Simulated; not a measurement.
# CHGeSi (doublet): the correlation ladder at a displaced geometry (v2), cc-pVDZ, part 2 of 2

Gaussian basis; cc-pVDZ, core rule «outside noble gas», up to 20 orbitals frozen.

## Step 7: CCSDT(Q) on ROHF

File in.yaml:

```yaml
crystal:
  periodic: [false, false, false]
  atoms:
    - {symbol: C, position_ang: [0.127130, -0.237310, 2.198174]}
    - {symbol: Ge, position_ang: [-0.037744, 0.096849, 0.393361]}
    - {symbol: Si, position_ang: [0.038876, -0.195065, -1.892097]}
    - {symbol: H, position_ang: [0.121985, 1.283454, -1.820433]}
basis:
  gaussian: {orbitals: cc-pVDZ}
magnetization: {spin_polarized: false, initial_magnetization: 1}
correlation: {method: ccsdt_q, electrons: outside_noble_gas}
```

Command:

```bash
$ dft run in.yaml --threads 1 --pin off --events-out ev --progress --plain --max-ram 2393MiB
```

The log of the run, cut to the lines that bear on the results:

```text
Functional definition: HF
  name "HF"
  cite "Fock, Z. Phys. 61, 126 (1930) doi:10.1007/BF01340294"
  parent pbe
[...]
1249 factors; integrals over basis functions are off by at most 1.9e-7 eV
[...]
mean field -65374.44947093 eV, -2402.4667056634 hartree, gradient 2.7e-6 eV, S^2 0.750000; 14 other end points of the search recorded, 0 dependent functions left out
[...]
determinant -65374.44947093 eV, -2402.4667056634 hartree, with singles and doubles -65383.03492029 eV, -2402.7822151080 hartree
determinant -65373.82763870 eV, -2402.4438537502 hartree, with singles and doubles -65382.35407316 eV, -2402.7571944372 hartree
determinant -65373.82445150 eV, -2402.4437366229 hartree, with singles and doubles -65382.44234414 eV, -2402.7604383359 hartree
determinant -65373.17670322 eV, -2402.4199323127 hartree, with singles and doubles -65382.32800335 eV, -2402.7562363894 hartree
determinant -65373.11125208 eV, -2402.4175270277 hartree, with singles and doubles -65381.65203064 eV, -2402.7313948505 hartree
determinant -65371.16351501 eV, -2402.3459490107 hartree, with singles and doubles -65380.18443425 eV, -2402.6774616781 hartree
unrestricted determinant -65375.40889125 eV, -2402.5019637097 hartree, S^2 2.3282
20 core orbitals not correlated: weight in the atoms' cores, before any rotation towards them, 0.999 or more for the frozen orbitals, at most 0.001 for the correlated occupied ones
reference -65374.44947093 eV, -2402.4667056634 hartree; 7, 6 occupied and 37, 38 virtual orbitals, 1249 factors
second order -7.19981484 eV of doubles, -0.05419677 eV of singles
cycle   1  -7.82208547 eV  change   -5.7e-1 eV  update   1.8e-1
[...]
cycle  41  -9.29904193 eV  change   -1.6e-8 eV  update   6.9e-7
perturbative correction -0.09677208 eV, -0.0035563083 hartree
Total energy: -65383.84528494 eV, -2402.8119954595 hartree
```

Run time: 8 min. Hardware: 1 thread of Arm Neoverse N1, shared host; peak memory 1 GiB.

From the report: correlation -9.3958 eV; T1 0.083; largest double amplitude 0.18.

## Step 8: CCSDT(Q) on UHF

in.yaml: that of step 7 with these lines changed.

```diff
@@ -9,3 +9,3 @@
   gaussian: {orbitals: cc-pVDZ}
-magnetization: {spin_polarized: false, initial_magnetization: 1}
+magnetization: {spin_polarized: true, initial_magnetization: 1}
 correlation: {method: ccsdt_q, electrons: outside_noble_gas}
```

Same command.

The log of the run, cut to the lines that bear on the results:

```text
Functional definition: HF
  name "HF"
  cite "Fock, Z. Phys. 61, 126 (1930) doi:10.1007/BF01340294"
  parent pbe
[...]
1249 factors; integrals over basis functions are off by at most 1.9e-7 eV
[...]
mean field -65375.40889125 eV, -2402.5019637097 hartree, gradient 7.5e-6 eV, S^2 2.328152; 24 other end points of the search recorded, 0 dependent functions left out
determinant -65375.40889125 eV, -2402.5019637097 hartree, with singles and doubles -65382.72898382 eV, -2402.7709721499 hartree
determinant -65375.08946923 eV, -2402.4902251670 hartree, with singles and doubles -65383.00978685 eV, -2402.7812914711 hartree
determinant -65375.08294907 eV, -2402.4899855554 hartree, with singles and doubles -65382.99623967 eV, -2402.7807936213 hartree
determinant -65375.07952067 eV, -2402.4898595642 hartree, with singles and doubles -65383.04367901 eV, -2402.7825369850 hartree
[...]
determinant -65375.05885316 eV, -2402.4891000473 hartree, with singles and doubles -65383.10308465 eV, -2402.7847201020 hartree
determinant -65374.69667071 eV, -2402.4757900877 hartree, with singles and doubles -65382.97805025 eV, -2402.7801251723 hartree
determinant -65374.51462664 eV, -2402.4691000915 hartree, with singles and doubles -65383.05174321 eV, -2402.7828333388 hartree
[...]
20 core orbitals not correlated: weight in the atoms' cores, before any rotation towards them, 0.999 or more for the frozen orbitals, at most 0.001 for the correlated occupied ones
reference -65375.05885316 eV, -2402.4891000473 hartree; 7, 6 occupied and 37, 38 virtual orbitals, 1249 factors
second order -6.64313952 eV of doubles, -0.00000000 eV of singles
cycle   1  -7.37197512 eV  change   -7.3e-1 eV  update   1.5e-1
[...]
cycle  45  -8.69295985 eV  change   -6.3e-7 eV  update   5.5e-7
perturbative correction -0.11008756 eV, -0.0040456432 hartree
Total energy: -65383.86190057 eV, -2402.8126060727 hartree
```

Run time: 10 min. Hardware: 1 thread of Arm Neoverse N1, shared host; peak memory 0.83 GiB.

From the report: ⟨S²⟩ of the determinant 1.587 (pure doublet: 0.75); correlation -8.8030 eV; T1 0.092; largest double amplitude 0.19. The determinant of CCSDT(Q) (⟨S²⟩ 1.59) is far from a pure spin state, so its energy mixes those of several spin states; high orders of coupled cluster remove much of that, low ones don't.

## Step 9: CASSCF and MRCISD+Q, 9 electrons in 9 orbitals

in.yaml: that of step 8 with these lines changed.

```diff
@@ -9,3 +9,3 @@
   gaussian: {orbitals: cc-pVDZ}
-magnetization: {spin_polarized: true, initial_magnetization: 1}
-correlation: {method: ccsdt_q, electrons: outside_noble_gas}
+magnetization: {spin_polarized: false, initial_magnetization: 1}
+correlation: {method: fic_mrcisd_q, electrons: outside_noble_gas, active_space: {window: {electrons: 9, orbitals: 9}}}
```

The command is unchanged.

The log of the run, cut to the lines that bear on the results:

```text
Functional definition: HF
  name "HF"
  cite "Fock, Z. Phys. 61, 126 (1930) doi:10.1007/BF01340294"
  parent pbe
[...]
690 factors; integrals over basis functions are off by at most 1.3e-3 eV
[...]
mean field -65374.44934384 eV, -2402.4667009929 hartree, gradient 1.7e-6 eV, S^2 0.750000; 10 other end points of the search recorded, 0 dependent functions left out
reference -65374.44934384 eV, -2402.4667009929 hartree; 27, 26 occupied and 37, 38 virtual orbitals, 690 factors
state -65377.63830651 eV, -2402.5838932093 hartree
contracted CI cycle   1: correlation 0.00000000 eV, 0.0000000000 hartree, residual 1.69e1 eV
contracted CI cycle   2: correlation -5.07344910 eV, -0.1864458154 hartree, residual 3.36e0 eV
contracted CI cycle   3: correlation -5.29149926 eV, -0.1944590111 hartree, residual 9.37e-1 eV
contracted CI cycle   4: correlation -5.30886459 eV, -0.1950971754 hartree, residual 3.46e-1 eV
contracted CI cycle   5: correlation -5.31102397 eV, -0.1951765308 hartree, residual 1.25e-1 eV
contracted CI cycle   6: correlation -5.31131754 eV, -0.1951873194 hartree, residual 4.22e-2 eV
contracted CI cycle   7: correlation -5.31135172 eV, -0.1951885755 hartree, residual 1.49e-2 eV
contracted CI cycle   8: correlation -5.31135601 eV, -0.1951887331 hartree, residual 5.43e-3 eV
contracted CI cycle   9: correlation -5.31135653 eV, -0.1951887525 hartree, residual 1.90e-3 eV
contracted CI cycle  10: correlation -5.31135660 eV, -0.1951887549 hartree, residual 6.49e-4 eV
state -65377.63830651 eV, -2402.5838932093 hartree; corrected -65383.57317934 eV, -2402.8019957630 hartree
Total energy: -65383.57317934 eV, -2402.8019957630 hartree
```

Run time: 41 s. Hardware: 1 thread of Arm Neoverse N1, shared host; peak memory 0.49 GiB.

From the report: 15,876 determinants; active occupations 1.97, 1.93, 1.87, 1.83, 1.00, 0.19, 0.13, 0.06, 0.03.

## Step 10: CASSCF and NEVPT2, 9 electrons in 9 orbitals

in.yaml: that of step 9 with these lines changed.

```diff
@@ -10,2 +10,2 @@
 magnetization: {spin_polarized: false, initial_magnetization: 1}
-correlation: {method: fic_mrcisd_q, electrons: outside_noble_gas, active_space: {window: {electrons: 9, orbitals: 9}}}
+correlation: {method: sc_nevpt2, electrons: outside_noble_gas, active_space: {window: {electrons: 9, orbitals: 9}}}
```

The command is unchanged.

The log of the run:

```text
Functional definition: HF
  name "HF"
  cite "Fock, Z. Phys. 61, 126 (1930) doi:10.1007/BF01340294"
  parent pbe
  exchange = exact_x
  correlation = 0
690 factors; integrals over basis functions are off by at most 1.3e-3 eV
mean field evaluation 1: about -65372.4094 eV, gradient 1.7e1 eV
mean field evaluation 2: about -65372.4152 eV, gradient 1.7e1 eV
mean field evaluation 4: about -65374.1350 eV, gradient 4.0e0 eV
mean field evaluation 8: about -65374.4445 eV, gradient 3.2e-1 eV
mean field evaluation 16: about -65374.4493 eV, gradient 1.7e-6 eV
mean field evaluation 32: about -65372.9591 eV, gradient 3.7e0 eV
mean field evaluation 64: about -65373.6649 eV, gradient 3.3e0 eV
mean field -65374.44934384 eV, -2402.4667009929 hartree, gradient 1.7e-6 eV, S^2 0.750000; 10 other end points of the search recorded, 0 dependent functions left out
reference -65374.44934384 eV, -2402.4667009929 hartree; 27, 26 occupied and 37, 38 virtual orbitals, 690 factors
state -65377.63830651 eV, -2402.5838932093 hartree
state -65377.63830651 eV, -2402.5838932093 hartree; corrected -65382.21000477 eV, -2402.7519000215 hartree
Total energy: -65382.21000477 eV, -2402.7519000215 hartree
```

Run time: 30 s. Hardware: 1 thread of Arm Neoverse N1, shared host.

From the report: 15,876 determinants; active occupations 1.97, 1.93, 1.87, 1.83, 1.00, 0.19, 0.13, 0.06, 0.03.

## Step 11: The ladder

No level here is safe as a reference; RCCSDT(Q) serves as a yardstick only. Rows without a time are mean-field rows or come out of runs for another level: lower rungs of the coupled-cluster runs, CASSCF and MRCISD of the multireference runs, or the Hartree-Fock search.

Differences are taken before rounding.

```
           method  energy from the lowest ROHF (meV)  from RCCSDT(Q) (meV)     time
              ROHF                               0.0               +9395.9         
             RMP2                           -7254.0               +2142.0         
             UMP2                           -7252.5               +2143.5         
            RCCSD                           -8613.0                +782.9         
            UCCSD                           -8653.6                +742.3         
         RCCSD(T)                           -9229.2                +166.8     67 s
         UCCSD(T)                           -9161.6                +234.4  2.5 min
          BCCD(T)                           -9207.5                +188.4     70 s
           RCCSDT                           -9299.2                 +96.8         
           UCCSDT                           -9302.5                 +93.5         
        RCCSDT(Q)                           -9395.9                     0    8 min
        UCCSDT(Q)                           -9412.6                 -16.6   10 min
  CASSCF frontier                           -3189.0               +6207.0         
  NEVPT2 frontier                           -7760.7               +1635.3     30 s
  MRCISD frontier                           -8500.3                +895.6         
MRCISD+Q frontier                           -9123.8                +272.1     41 s
```

Among the levels timed on like hardware and quicker than the yardstick, those that no quicker one beats, quickest first: NEVPT2 frontier (30 s, +1635.3 meV); MRCISD+Q frontier (41 s, +272.1 meV); RCCSD(T) (67 s, +166.8 meV).

Not comparable, so not listed: CISD as a restricted active space (open shells left free, so some higher excitations enter) (they don't share determinant, frozen orbitals or solution with the rows shown, or repeat one).

Left out of the table: UHF (another determinant or state than the rows shown).

The program flags RCCSD(T), BCCD(T) as in doubt (see the logs), so read those rows with care; the flags are large difference.

## Step 12: Outcome

This closing draws on all 2 parts.

| quantity | value |
| --- | --- |
| RCCSDT(Q) from the ROHF energy | -9.3959 eV |
| RMP2 from RCCSDT(Q) | +2142.0 meV |
| UMP2 from RCCSDT(Q) | +2143.5 meV |
| RCCSD from RCCSDT(Q) | +782.9 meV |
| RCCSD(T) from RCCSDT(Q) | +166.8 meV |
| UCCSD(T) from RCCSDT(Q) | +234.4 meV |
| UCCSDT(Q) from RCCSDT(Q) | -16.6 meV |
| NEVPT2 frontier from RCCSDT(Q) | +1635.3 meV |
| MRCISD+Q frontier from RCCSDT(Q) | +272.1 meV |
| T1 diagnostic | 0.074 |

**Reading.** RCCSD(T) misses by +166.8 meV, 1.8 % of the correlation energy. CCSD(T) misses by +166.8 meV on the restricted determinant and by +234.4 meV on the unrestricted one; the two need not hold the same state or core. Warnings: spin contamination; coupled cluster took another determinant than the lowest; large T1 diagnostic.
